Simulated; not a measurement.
# WSi+ (sextet): wave-function methods side by side, def2-SVP, part 2 of 2

Gaussian basis; def2-SVP, core rule «outside noble gas», up to 9 orbitals frozen. The steps go on from the part before.

**6. CCSDT(Q) on ROHF**

File in.yaml:

```yaml
crystal:
  periodic: [false, false, false]
  atoms:
    - {symbol: W, position_ang: [0.000000, 0.000000, 0.000000]}
    - {symbol: Si, position_ang: [0.000000, 0.000000, 2.358200]}
basis:
  gaussian: {orbitals: def2-SVP}
total_charge: 1
magnetization: {spin_polarized: false, initial_magnetization: 5}
correlation: {method: ccsdt_q, electrons: outside_noble_gas}
```

Command:

```
$ dft run in.yaml --threads 1 --pin off --events-out ev --progress --plain --max-ram 2393MiB
```

Standard output:

```text
Functional definition: HF
  name "HF"
  cite "Fock, Z. Phys. 61, 126 (1930) doi:10.1007/BF01340294"
  parent pbe
  exchange = exact_x
  correlation = 0
831 factors; integrals over basis functions are off by at most 1.3e-7 eV
mean field evaluation 1: about -9654.6791 eV, gradient 1.6e1 eV
mean field evaluation 2: about -9654.6825 eV, gradient 1.6e1 eV
mean field evaluation 4: about -9656.3614 eV, gradient 7.0e0 eV
mean field evaluation 8: about -9656.7324 eV, gradient 5.8e-1 eV
mean field evaluation 16: about -9654.7191 eV, gradient 2.4e0 eV
mean field evaluation 32: about -9656.5941 eV, gradient 3.0e0 eV
mean field evaluation 64: about -9654.7708 eV, gradient 2.0e0 eV
mean field evaluation 96: about -9655.5743 eV, gradient 6.6e0 eV
mean field evaluation 128: about -9655.7313 eV, gradient 6.2e0 eV
mean field evaluation 160: about -9655.5948 eV, gradient 5.1e-3 eV
mean field evaluation 192: about -9654.8537 eV, gradient 1.6e-1 eV
mean field evaluation 224: about -9654.0773 eV, gradient 8.3e0 eV
mean field evaluation 256: about -9654.6029 eV, gradient 4.1e-3 eV
mean field evaluation 288: about -9654.7187 eV, gradient 5.8e-3 eV
mean field evaluation 320: about -9654.3320 eV, gradient 9.5e-1 eV
mean field evaluation 352: about -9652.2278 eV, gradient 4.9e0 eV
mean field evaluation 384: about -9653.8647 eV, gradient 4.2e0 eV
mean field evaluation 416: about -9654.4376 eV, gradient 1.6e-2 eV
mean field evaluation 448: about -9653.1474 eV, gradient 2.2e-1 eV
mean field evaluation 480: about -9653.3046 eV, gradient 3.9e-4 eV
mean field evaluation 512: about -9652.7507 eV, gradient 7.3e-1 eV
mean field evaluation 544: about -9652.6943 eV, gradient 4.1e-3 eV
mean field evaluation 576: about -9655.5675 eV, gradient 7.4e-1 eV
mean field evaluation 608: about -9654.8294 eV, gradient 6.8e-1 eV
mean field evaluation 640: about -9654.6828 eV, gradient 2.3e0 eV
mean field evaluation 672: about -9654.6029 eV, gradient 7.4e-4 eV
mean field evaluation 704: about -9654.6029 eV, gradient 1.8e-3 eV
mean field evaluation 736: about -9654.4991 eV, gradient 5.1e-3 eV
mean field evaluation 768: about -9654.4377 eV, gradient 1.1e-3 eV
mean field evaluation 800: about -9654.8687 eV, gradient 3.8e-2 eV
mean field -9656.73653284 eV, -354.8785220107 hartree, gradient 1.7e-6 eV, S^2 8.750000; 26 other end points of the search recorded, 0 dependent functions left out
mean field evaluation 832: about -9655.7825 eV, gradient 2.3e0 eV
mean field evaluation 864: about -9655.7983 eV, gradient 2.0e0 eV
mean field evaluation 896: about -9625.7034 eV, gradient 4.4e2 eV
mean field evaluation 928: about -9655.2780 eV, gradient 4.2e-1 eV
mean field evaluation 960: about -9654.7247 eV, gradient 3.8e0 eV
mean field evaluation 992: about -9656.9537 eV, gradient 1.8e-1 eV
mean field evaluation 1024: about -9655.5623 eV, gradient 3.3e0 eV
mean field evaluation 1056: about -9655.6575 eV, gradient 2.4e-6 eV
mean field evaluation 1088: about -9656.9800 eV, gradient 1.3e0 eV
mean field evaluation 1120: about -9655.0430 eV, gradient 2.8e0 eV
mean field evaluation 1152: about -9655.4053 eV, gradient 1.8e-1 eV
determinant -9656.73653284 eV, -354.8785220107 hartree, with singles and doubles -9661.34658759 eV, -355.0479383981 hartree
determinant -9655.59475398 eV, -354.8365624114 hartree, with singles and doubles -9660.75383262 eV, -355.0261550547 hartree
determinant -9654.87416185 eV, -354.8100811392 hartree, with singles and doubles -9659.12291559 eV, -354.9662199593 hartree
determinant -9654.85540548 eV, -354.8093918553 hartree, with singles and doubles -9659.10337342 eV, -354.9655017976 hartree
determinant -9654.71865426 eV, -354.8043663408 hartree, with singles and doubles -9659.14601749 eV, -354.9670689384 hartree
determinant -9654.67714256 eV, -354.8028408139 hartree, with singles and doubles -9658.86905666 eV, -354.9568908158 hartree
determinant -9654.60285480 eV, -354.8001107890 hartree, with singles and doubles -9659.08879002 eV, -354.9649658676 hartree
determinant -9654.49907526 eV, -354.7962969613 hartree, with singles and doubles -9658.59949322 eV, -354.9469845419 hartree
determinant -9654.43765254 eV, -354.7940397179 hartree, with singles and doubles -9658.79823397 eV, -354.9542881299 hartree
determinant -9654.16918795 eV, -354.7841738262 hartree, with singles and doubles -9658.60094219 eV, -354.9470377906 hartree
determinant -9654.08604872 eV, -354.7811185161 hartree, with singles and doubles -9658.39133767 eV, -354.9393349667 hartree
determinant -9653.61070067 eV, -354.7636497972 hartree, with singles and doubles -9657.64483591 eV, -354.9119015328 hartree
determinant -9653.55686620 eV, -354.7616714172 hartree, with singles and doubles -9658.09725169 eV, -354.9285275062 hartree
determinant -9653.53385830 eV, -354.7608258923 hartree, with singles and doubles -9657.61746874 eV, -354.9108958078 hartree
determinant -9653.38259692 eV, -354.7552671390 hartree, with singles and doubles -9657.44486283 eV, -354.9045526578 hartree
determinant -9653.30461018 eV, -354.7524011791 hartree, with singles and doubles -9657.61112994 eV, -354.9106628614 hartree
unrestricted determinant -9657.10410233 eV, -354.8920299404 hartree, S^2 9.3125
9 core orbitals not correlated: weight in the atoms' cores, before any rotation towards them, 0.999 or more for the frozen orbitals, at most 0.001 for the correlated occupied ones
reference -9656.73653284 eV, -354.8785220107 hartree; 7, 2 occupied and 34, 39 virtual orbitals, 831 factors
second order -3.85119987 eV of doubles, -0.03894557 eV of singles
cycle   1  -4.26727698 eV  change   -3.8e-1 eV  update   1.1e-1
cycle   2  -4.60824180 eV  change   -3.4e-1 eV  update   5.8e-2
cycle   3  -4.85531877 eV  change   -2.5e-1 eV  update   4.2e-2
cycle   4  -4.84426584 eV  change    1.1e-2 eV  update   1.9e-2
cycle   5  -4.84569850 eV  change   -1.4e-3 eV  update   1.2e-2
cycle   6  -4.85888033 eV  change   -1.3e-2 eV  update   5.4e-3
cycle   7  -4.85801204 eV  change    8.7e-4 eV  update   3.2e-3
cycle   8  -4.85778784 eV  change    2.2e-4 eV  update   2.0e-3
cycle   9  -4.86027352 eV  change   -2.5e-3 eV  update   1.2e-3
cycle  10  -4.85982824 eV  change    4.5e-4 eV  update   7.3e-4
cycle  11  -4.86019607 eV  change   -3.7e-4 eV  update   4.4e-4
cycle  12  -4.86022445 eV  change   -2.8e-5 eV  update   2.7e-4
cycle  13  -4.86027800 eV  change   -5.4e-5 eV  update   1.7e-4
cycle  14  -4.86044267 eV  change   -1.6e-4 eV  update   9.1e-5
cycle  15  -4.86044736 eV  change   -4.7e-6 eV  update   5.9e-5
cycle  16  -4.86041113 eV  change    3.6e-5 eV  update   3.9e-5
cycle  17  -4.86039876 eV  change    1.2e-5 eV  update   2.0e-5
cycle  18  -4.86038335 eV  change    1.5e-5 eV  update   1.3e-5
cycle  19  -4.86038693 eV  change   -3.6e-6 eV  update   8.1e-6
cycle  20  -4.86039358 eV  change   -6.6e-6 eV  update   5.0e-6
cycle  21  -4.86039416 eV  change   -5.8e-7 eV  update   3.4e-6
cycle  22  -4.86039375 eV  change    4.1e-7 eV  update   2.3e-6
cycle  23  -4.86039461 eV  change   -8.6e-7 eV  update   1.6e-6
cycle  24  -4.86039504 eV  change   -4.3e-7 eV  update   1.1e-6
cycle  25  -4.86039646 eV  change   -1.4e-6 eV  update   7.1e-7
cycle  26  -4.86039660 eV  change   -1.4e-7 eV  update   4.1e-7
perturbative correction -0.02222174 eV, -0.0008166339 hartree
Total energy: -9661.61915117 eV, -355.0579549250 hartree
```

It took 40 s on 1 thread of Arm Neoverse V2, shared host; peak memory 0.34 GiB.

From the report: correlation -4.8826 eV; T1 0.055; largest double amplitude 0.09.

**7. CCSDT(Q) on UHF**

Changes to in.yaml since step 6:

```diff
@@ -8,3 +8,3 @@
 total_charge: 1
-magnetization: {spin_polarized: false, initial_magnetization: 5}
+magnetization: {spin_polarized: true, initial_magnetization: 5}
 correlation: {method: ccsdt_q, electrons: outside_noble_gas}
```

Launched as before.

Standard output:

```text
Functional definition: HF
  name "HF"
  cite "Fock, Z. Phys. 61, 126 (1930) doi:10.1007/BF01340294"
  parent pbe
  exchange = exact_x
  correlation = 0
831 factors; integrals over basis functions are off by at most 1.3e-7 eV
mean field evaluation 1: about -9652.0429 eV, gradient 2.2e1 eV
mean field evaluation 2: about -9652.0472 eV, gradient 2.2e1 eV
mean field evaluation 4: about -9655.5660 eV, gradient 3.3e0 eV
mean field evaluation 8: about -9655.4930 eV, gradient 9.4e-1 eV
mean field evaluation 16: about -9657.0243 eV, gradient 3.4e-6 eV
mean field evaluation 32: about -9657.1041 eV, gradient 1.3e-6 eV
mean field evaluation 64: about -9655.2636 eV, gradient 2.6e-4 eV
mean field evaluation 96: about -9650.6872 eV, gradient 1.1e-1 eV
mean field evaluation 128: about -9655.2636 eV, gradient 1.2e-4 eV
mean field evaluation 160: about -9656.9593 eV, gradient 1.3e-2 eV
mean field evaluation 192: about -9655.6574 eV, gradient 6.3e-2 eV
mean field evaluation 224: about -9657.0751 eV, gradient 1.1e0 eV
mean field evaluation 256: about -9655.2613 eV, gradient 1.0e-1 eV
mean field evaluation 288: about -9655.2648 eV, gradient 4.6e-1 eV
mean field evaluation 320: about -9657.0237 eV, gradient 1.4e-1 eV
mean field evaluation 352: about -9655.0411 eV, gradient 2.2e0 eV
mean field evaluation 384: about -9655.4077 eV, gradient 6.7e-2 eV
mean field evaluation 416: about -9655.6575 eV, gradient 1.0e-2 eV
mean field evaluation 448: about -9657.0910 eV, gradient 1.3e-1 eV
mean field evaluation 480: about -9657.1034 eV, gradient 3.3e-2 eV
mean field evaluation 512: about -9654.3019 eV, gradient 2.1e0 eV
mean field evaluation 544: about -9655.2292 eV, gradient 3.0e-1 eV
mean field evaluation 576: about -9655.3213 eV, gradient 2.4e-4 eV
mean field evaluation 608: about -9655.6117 eV, gradient 4.0e-1 eV
mean field evaluation 640: about -9655.6619 eV, gradient 3.4e-2 eV
mean field evaluation 672: about -9656.1921 eV, gradient 1.4e0 eV
mean field evaluation 704: about -9655.4684 eV, gradient 5.2e-1 eV
mean field evaluation 736: about -9655.6619 eV, gradient 7.7e-3 eV
mean field evaluation 768: about -9655.3176 eV, gradient 3.4e-1 eV
mean field evaluation 800: about -9655.2252 eV, gradient 1.3e0 eV
mean field evaluation 832: about -9655.2593 eV, gradient 9.1e-2 eV
mean field evaluation 864: about -9655.4001 eV, gradient 8.0e-2 eV
mean field evaluation 896: about -9655.3852 eV, gradient 3.4e-1 eV
mean field evaluation 928: about -9656.9593 eV, gradient 2.8e-6 eV
mean field -9657.10410233 eV, -354.8920299404 hartree, gradient 1.3e-6 eV, S^2 9.312518; 33 other end points of the search recorded, 0 dependent functions left out
determinant -9657.10410233 eV, -354.8920299404 hartree, with singles and doubles -9661.24533016 eV, -355.0442172560 hartree
determinant -9657.02431271 eV, -354.8890977258 hartree, with singles and doubles -9660.86335158 eV, -355.0301798021 hartree
determinant -9656.95933973 eV, -354.8867100130 hartree, with singles and doubles -9661.42926709 eV, -355.0509768137 hartree
determinant -9655.66192549 eV, -354.8390309191 hartree, with singles and doubles -9660.67773226 eV, -355.0233584180 hartree
determinant -9655.65754936 eV, -354.8388700994 hartree, with singles and doubles -9660.73739487 eV, -355.0255509783 hartree
determinant -9655.47719634 eV, -354.8322422479 hartree, with singles and doubles -9659.26261555 eV, -354.9713538380 hartree
determinant -9655.40783590 eV, -354.8296932988 hartree, with singles and doubles -9659.14639678 eV, -354.9670828771 hartree
determinant -9655.39720673 eV, -354.8293026839 hartree, with singles and doubles -9659.12838634 eV, -354.9664210055 hartree
determinant -9655.32134623 eV, -354.8265148620 hartree, with singles and doubles -9659.21994180 eV, -354.9697856068 hartree
determinant -9655.28041999 eV, -354.8250108504 hartree, with singles and doubles -9659.20232792 eV, -354.9691383086 hartree
determinant -9655.26357879 eV, -354.8243919479 hartree, with singles and doubles -9659.17838195 eV, -354.9682583104 hartree
determinant -9655.26167549 eV, -354.8243220027 hartree, with singles and doubles -9659.15232945 eV, -354.9673008986 hartree
determinant -9654.86105056 eV, -354.8095993083 hartree, with singles and doubles -9658.68420586 eV, -354.9500976740 hartree
determinant -9657.10410233 eV, -354.8920299404 hartree, with singles and doubles -9661.41065117 eV, -355.0502926912 hartree
determinant -9656.95933973 eV, -354.8867100130 hartree, with singles and doubles -9661.43360699 eV, -355.0511363019 hartree
9 core orbitals not correlated: weight in the atoms' cores, before any rotation towards them, 0.999 or more for the frozen orbitals, at most 0.001 for the correlated occupied ones
reference -9656.95933973 eV, -354.8867100130 hartree; 7, 2 occupied and 34, 39 virtual orbitals, 831 factors
second order -3.72830483 eV of doubles, -0.00000000 eV of singles
cycle   1  -4.11642902 eV  change   -3.9e-1 eV  update   1.1e-1
cycle   2  -4.45476261 eV  change   -3.4e-1 eV  update   5.6e-2
cycle   3  -4.69760455 eV  change   -2.4e-1 eV  update   4.2e-2
cycle   4  -4.69379829 eV  change    3.8e-3 eV  update   2.0e-2
cycle   5  -4.70345137 eV  change   -9.7e-3 eV  update   1.2e-2
cycle   6  -4.71690911 eV  change   -1.3e-2 eV  update   5.8e-3
cycle   7  -4.71642353 eV  change    4.9e-4 eV  update   3.4e-3
cycle   8  -4.71688425 eV  change   -4.6e-4 eV  update   2.3e-3
cycle   9  -4.72000351 eV  change   -3.1e-3 eV  update   1.3e-3
cycle  10  -4.71939079 eV  change    6.1e-4 eV  update   7.3e-4
cycle  11  -4.71986674 eV  change   -4.8e-4 eV  update   4.3e-4
cycle  12  -4.71979524 eV  change    7.2e-5 eV  update   2.4e-4
cycle  13  -4.71985146 eV  change   -5.6e-5 eV  update   1.6e-4
cycle  14  -4.71997583 eV  change   -1.2e-4 eV  update   9.1e-5
cycle  15  -4.71999340 eV  change   -1.8e-5 eV  update   6.2e-5
cycle  16  -4.71995228 eV  change    4.1e-5 eV  update   4.2e-5
cycle  17  -4.71993938 eV  change    1.3e-5 eV  update   2.2e-5
cycle  18  -4.71992412 eV  change    1.5e-5 eV  update   1.3e-5
cycle  19  -4.71992387 eV  change    2.5e-7 eV  update   8.2e-6
cycle  20  -4.71993086 eV  change   -7.0e-6 eV  update   4.9e-6
cycle  21  -4.71993171 eV  change   -8.5e-7 eV  update   3.3e-6
cycle  22  -4.71993209 eV  change   -3.8e-7 eV  update   2.3e-6
cycle  23  -4.71993307 eV  change   -9.9e-7 eV  update   1.6e-6
cycle  24  -4.71993341 eV  change   -3.3e-7 eV  update   1.1e-6
cycle  25  -4.71993428 eV  change   -8.8e-7 eV  update   6.6e-7
perturbative correction -0.02321835 eV, -0.0008532585 hartree
Total energy: -9661.70249236 eV, -355.0610176570 hartree
```

Run time: 44 s. Hardware: 1 thread of Arm Neoverse V2, shared host; peak memory 0.29 GiB.

From the report: ⟨S²⟩ of the determinant 8.824 (pure sextet: 8.75); correlation -4.7432 eV; T1 0.055; largest double amplitude 0.09.

**8. CASSCF and MRCISD+Q, 9 electrons in 10 orbitals**

File in.yaml:

```yaml
crystal:
  periodic: [false, false, false]
  atoms:
    - {symbol: W, position_ang: [0.000000, 0.000000, 0.000000]}
    - {symbol: Si, position_ang: [0.000000, 0.000000, 2.358200]}
basis:
  gaussian: {orbitals: def2-SVP}
total_charge: 1
magnetization: {spin_polarized: false, initial_magnetization: 5}
correlation: {method: fic_mrcisd_q, electrons: outside_noble_gas, active_space: {window: {electrons: 9, orbitals: 10}, shells: [{species: Si, l: s, shell: 3}, {species: Si, l: p, shell: 3}, {species: W, l: s, shell: 6}, {species: W, l: d, shell: 5}]}}
```

Launched as before.

Standard output:

```text
Functional definition: HF
  name "HF"
  cite "Fock, Z. Phys. 61, 126 (1930) doi:10.1007/BF01340294"
  parent pbe
  exchange = exact_x
  correlation = 0
831 factors; integrals over basis functions are off by at most 1.3e-7 eV
mean field evaluation 1: about -9654.6791 eV, gradient 1.6e1 eV
mean field evaluation 2: about -9654.6825 eV, gradient 1.6e1 eV
mean field evaluation 4: about -9656.3614 eV, gradient 7.0e0 eV
mean field evaluation 8: about -9656.7324 eV, gradient 5.8e-1 eV
mean field evaluation 16: about -9655.2094 eV, gradient 6.1e0 eV
mean field evaluation 32: about -9653.5569 eV, gradient 2.0e-6 eV
mean field evaluation 64: about -9656.7371 eV, gradient 1.1e-1 eV
mean field evaluation 96: about -9656.6983 eV, gradient 1.6e0 eV
mean field -9656.73653284 eV, -354.8785220107 hartree, gradient 1.7e-6 eV, S^2 8.750000; 14 other end points of the search recorded, 0 dependent functions left out
reference -9656.73653284 eV, -354.8785220107 hartree; 16, 11 occupied and 34, 39 virtual orbitals, 831 factors
state -9658.40521495 eV, -354.9398449474 hartree
contracted CI cycle   1: correlation 0.00000000 eV, 0.0000000000 hartree, residual 1.23e1 eV
contracted CI cycle   2: correlation -2.88645859 eV, -0.1060753967 hartree, residual 2.27e0 eV
contracted CI cycle   3: correlation -2.98924213 eV, -0.1098526223 hartree, residual 4.86e-1 eV
contracted CI cycle   4: correlation -2.99443288 eV, -0.1100433787 hartree, residual 1.39e-1 eV
contracted CI cycle   5: correlation -2.99486830 eV, -0.1100593801 hartree, residual 4.13e-2 eV
contracted CI cycle   6: correlation -2.99490682 eV, -0.1100607955 hartree, residual 1.24e-2 eV
contracted CI cycle   7: correlation -2.99490998 eV, -0.1100609117 hartree, residual 3.33e-3 eV
contracted CI cycle   8: correlation -2.99491021 eV, -0.1100609203 hartree, residual 9.48e-4 eV
state -9658.40521495 eV, -354.9398449474 hartree; corrected -9661.61046645 eV, -355.0576357673 hartree
Total energy: -9661.61046645 eV, -355.0576357673 hartree
Checks for a lower state left out: starts, orbital_swaps
```

Wall time 10 s (1 thread of Arm Neoverse V2, shared host); peak memory 0.54 GiB.

From the report: 1,368 determinants; active occupations 1.96, 1.90, 1.00, 1.00, 1.00, 0.98, 0.98, 0.07, 0.06, 0.06.

**9. CASSCF and NEVPT2, 9 electrons in 10 orbitals**

File in.yaml:

```yaml
crystal:
  periodic: [false, false, false]
  atoms:
    - {symbol: W, position_ang: [0.000000, 0.000000, 0.000000]}
    - {symbol: Si, position_ang: [0.000000, 0.000000, 2.358200]}
basis:
  gaussian: {orbitals: def2-SVP}
total_charge: 1
magnetization: {spin_polarized: false, initial_magnetization: 5}
correlation: {method: sc_nevpt2, electrons: outside_noble_gas, active_space: {window: {electrons: 9, orbitals: 10}, shells: [{species: Si, l: s, shell: 3}, {species: Si, l: p, shell: 3}, {species: W, l: s, shell: 6}, {species: W, l: d, shell: 5}]}}
```

Launched as before.

Standard output:

```text
Functional definition: HF
  name "HF"
  cite "Fock, Z. Phys. 61, 126 (1930) doi:10.1007/BF01340294"
  parent pbe
  exchange = exact_x
  correlation = 0
831 factors; integrals over basis functions are off by at most 1.3e-7 eV
mean field evaluation 1: about -9654.6791 eV, gradient 1.6e1 eV
mean field evaluation 2: about -9654.6825 eV, gradient 1.6e1 eV
mean field evaluation 4: about -9656.3614 eV, gradient 7.0e0 eV
mean field evaluation 8: about -9656.7324 eV, gradient 5.8e-1 eV
mean field evaluation 16: about -9655.2094 eV, gradient 6.1e0 eV
mean field evaluation 32: about -9653.5569 eV, gradient 2.0e-6 eV
mean field evaluation 64: about -9656.7371 eV, gradient 1.1e-1 eV
mean field evaluation 96: about -9656.6983 eV, gradient 1.6e0 eV
mean field -9656.73653284 eV, -354.8785220107 hartree, gradient 1.7e-6 eV, S^2 8.750000; 14 other end points of the search recorded, 0 dependent functions left out
reference -9656.73653284 eV, -354.8785220107 hartree; 16, 11 occupied and 34, 39 virtual orbitals, 831 factors
state -9658.40521495 eV, -354.9398449474 hartree
state -9658.40521495 eV, -354.9398449474 hartree; corrected -9660.87857172 eV, -355.0307391322 hartree
Total energy: -9660.87857172 eV, -355.0307391322 hartree
Checks for a lower state left out: starts, orbital_swaps
```

Run time: 6.5 s. Hardware: 1 thread of Arm Neoverse V2, shared host.

From the report: 1,368 determinants; active occupations 1.96, 1.90, 1.00, 1.00, 1.00, 0.98, 0.98, 0.07, 0.06, 0.06.

**10. Natural occupations**

Natural occupations of the CASSCF valence state about the gap (report; correlated orbitals 1 to 10): 1.963, 1.898, 1.002, 0.999, 0.999, 0.979, 0.979, 0.068, 0.057, 0.057. The count of effectively unpaired electrons, Σ n²(2 − n)², is 5.08; a single determinant of this spin has 5.

**11. All levels against the top one**

No level here is safe as a reference; RCCSDT(Q) serves as a yardstick only. Rows without a time come out of other runs: HF, MP2 and CCSD of CCSD(T), CCSDT of CCSDT(Q), CASSCF and MRCISD of the multireference runs. The times of RCCSD(T), UCCSD(T) include forces.

Differences are taken before rounding.

| method | energy from the lowest RHF (kcal/mol) | from RCCSDT(Q) (kcal/mol) | time |
| --- | --- | --- | --- |
| RHF | 0.00 | +112.60 |  |
| RMP2 | -89.71 | +22.89 |  |
| UMP2 | -91.12 | +21.48 |  |
| CISD | -98.13 | +14.47 | 10 s |
| RCCSD | -106.38 | +6.21 |  |
| UCCSD | -108.32 | +4.28 |  |
| RCCSD(T) | -111.29 | +1.31 | 17 s |
| UCCSD(T) | -113.16 | -0.56 | 20 s |
| RCCSDT | -112.08 | +0.51 |  |
| UCCSDT | -113.98 | -1.39 |  |
| RCCSDT(Q) | -112.60 | 0 | 40 s |
| UCCSDT(Q) | -114.52 | -1.92 | 44 s |
| CASSCF valence | -38.48 | +74.12 |  |
| NEVPT2 valence | -95.52 | +17.08 | 6.5 s |
| MRCISD valence | -107.55 | +5.05 |  |
| MRCISD+Q valence | -112.40 | +0.20 | 10 s |

Among the levels timed on like hardware and quicker than the yardstick, those that no quicker one beats, quickest first: NEVPT2 valence (6.5 s, +17.08 kcal/mol); MRCISD+Q valence (10 s, +0.20 kcal/mol).

Left out of the table: UHF (another determinant or state than the rows shown).

**12. Outcome**

This closing draws on all 2 parts.

| quantity | value |
| --- | --- |
| RCCSDT(Q) below the RHF energy | -4.8826 eV |
| RMP2 from RCCSDT(Q) | +22.89 kcal/mol |
| UMP2 from RCCSDT(Q) | +21.48 kcal/mol |
| RCCSD from RCCSDT(Q) | +6.21 kcal/mol |
| RCCSD(T) from RCCSDT(Q) | +1.31 kcal/mol |
| UCCSD(T) from RCCSDT(Q) | -0.56 kcal/mol |
| UCCSDT(Q) from RCCSDT(Q) | -1.92 kcal/mol |
| NEVPT2 valence from RCCSDT(Q) | +17.08 kcal/mol |
| MRCISD+Q valence from RCCSDT(Q) | +0.20 kcal/mol |
| T1 diagnostic | 0.052 |
| effectively unpaired electrons | 5.08 |

What this shows: RCCSD(T) misses by +1.31 kcal/mol, 1.2 % of the correlation energy. CCSD(T) misses by +1.31 kcal/mol on the restricted determinant and by -0.56 kcal/mol on the unrestricted one; the two need not hold the same state or core. The occupations are near whole numbers, but T1 = 0.052 shows that the orbitals relax strongly. Coupled cluster took another determinant than the lowest Hartree-Fock one. Warnings: spin contamination; coupled cluster took another determinant than the lowest; large T1 diagnostic.
